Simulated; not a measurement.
**SrMg (R-3m): frozen displacement of one atom from a Python script**

A script is to give a frozen displacement of one atom; the system is SrMg (R-3m).

Program: the Python package of the program. Level of theory: DFT PBEsol, plane waves, PAW. These are calculated values, not measurements.

### 1 Starting point

The structure is trigonal, space group R-3m (No. 166). The conventional cell has a = 4.084 Å, b = 4.084 Å, c = 16.567 Å, α = 90.00°, β = 90.00°, γ = 120.00°. Sr (site symmetry -3m) is surrounded by 6 Mg at 3.63 Å and 6 Sr at 4.08 Å. Mg (site symmetry -3m) is surrounded by 6 Sr at 3.63 Å and 6 Mg at 4.08 Å.

No structure file is read: the coordinates are typed or built in the script.

### 2 The code

run_push.py

```python
"""Frozen displacement of one atom in SrMg."""

import dft
import numpy as np


def main() -> None:
    xtal = (
        dft.Lattice.of((2.04180692, 1.17883777, 5.52241555), (-2.04180692, 1.17883777, 5.52241555), (0.0, -2.35767555, 5.52241555))
        .atom("Sr", (0.5, 0.5, 0.5))
        .atom("Mg", (0.0, 0.0, 0.0))
    )

    inverse = np.linalg.inv(np.array(xtal.lattice.vectors))
    home = np.array(xtal.sites[1].position)
    values = np.linspace(-0.05, 0.05, 5)
    energies, pulls = [], []
    for shift in values:
        moved = xtal.move(1, to=home + shift * inverse[0])
        base = (
            moved.calculation()
            .kpoints(mesh=(8, 8, 8))
            .functional("PBEsol")
            .occupations("fermi_dirac", width=0.1)
            .forces()
        )
        data = base.run(threads=1, backend="cpu").report
        energies.append(data["free_energy_ev"])
        pulls.append(data["forces_ev_ang"][1][0])

    # the force is minus the slope of the free energy
    print("shift (A)   dE (eV)   force along x (eV/A)")
    for shift, e, f in zip(values, energies, pulls):
        print(f"{shift:8.3f} {e - energies[2]:10.5f} {f:12.4f}")
    print(f"stiffness from energies {2 * np.polyfit(values, energies, 2)[0]:.3f}, from forces {-np.polyfit(values, pulls, 1)[0]:.3f} eV/A^2")


if __name__ == "__main__":
    main()
```

### 3 The calls as engine input

The package turns the script's settings into the engine's input (first run):

```yaml
crystal:
  lattice:
    - [2.04180692, 1.17883777, 5.52241555]
    - [-2.04180692, 1.17883777, 5.52241555]
    - [0.0, -2.35767555, 5.52241555]
  atoms:
    - { symbol: Sr, position: [0.5, 0.5, 0.5] }
    - { symbol: Mg, position: [-0.012244056847451574, 0.01224405684745157, -1.0744240162101586e-18] }
kpoints:
  mp_grid:
    grid: [8, 8, 8]
hamiltonian:
  xc: pbesol
scf:
  occupations:
    method: fermi_dirac
    width: 0.1
output:
  forces: true
```

### 4 Running it

Run with:

```
$ python run_push.py
```

Log:

```text
DeckWarning: basis.ecutwfc = 420 eV, auto-derived from the records' recommended cutoffs: set by Sr (normal level)
shift (A)   dE (eV)   force along x (eV/A)
  -0.050    0.00106       0.0423
  -0.025    0.00026       0.0212
   0.000    0.00000      -0.0000
   0.025    0.00026      -0.0212
   0.050    0.00106      -0.0423
stiffness from energies 0.847, from forces 0.847 eV/A^2
```

(Warnings from the package without file and line.)

It took 39 s on 1 thread of Arm Neoverse V2, shared host; peak memory 0.53 GiB.

### 5 What changed from run to run

The engine's inputs for some of the other runs:

Run 2, against run 1:

```diff
@@ -8 +8 @@
-    - { symbol: Mg, position: [-0.012244056847451574, 0.01224405684745157, -1.0744240162101586e-18] }
+    - { symbol: Mg, position: [-0.006122028423725787, 0.006122028423725785, -5.372120081050793e-19] }
```

Run 4, against run 1:

```diff
@@ -8 +8 @@
-    - { symbol: Mg, position: [-0.012244056847451574, 0.01224405684745157, -1.0744240162101586e-18] }
+    - { symbol: Mg, position: [0.006122028423725789, -0.006122028423725787, 5.372120081050794e-19] }
```

Run 5, against run 1:

```diff
@@ -8 +8 @@
-    - { symbol: Mg, position: [-0.012244056847451574, 0.01224405684745157, -1.0744240162101586e-18] }
+    - { symbol: Mg, position: [0.012244056847451574, -0.01224405684745157, 1.0744240162101586e-18] }
```

### 6 Run by run

The 5 runs, in the order started:

```
run  shift of atom 2 from run 1 (Å)  energy from run 3 (meV/atom)  SCF cycles  CPU time (s)
  1                           0.000                          0.53           6             9
  2                           0.025                          0.13           6           8.9
  3                           0.050                          0.00           6           2.2
  4                           0.075                          0.13           6             9
  5                           0.100                          0.53           6           9.1
```

Energies are free energies F = E - TS of the smeared occupations. 

### 7 What came out

| quantity | value |
| --- | --- |
| runs compared | 5 |
| range of energy | 0.53 meV/atom |
| lowest point, shift of atom 2 from run 1 (Å) | 0.050 |

What this shows: The curvature of the energy gives 0.847 eV/Å² and the slope of the force 0.847 eV/Å², a positive curvature. For a metal this k-point mesh is coarse: on a finer one energies can move by several to tens of meV an atom and pressures by half a GPa or more, differences at one mesh by less. In a metal a curvature from energy changes of a few meV or less hangs on mesh and smearing, in size and even in sign. The structure comes from a database of computed cells and needn't be a stable or known phase. All periodic images of the atom move with it, so the curvature is one diagonal element of the zone-centre force constants and no normal mode; a positive value doesn't exclude soft modes in which several atoms move.
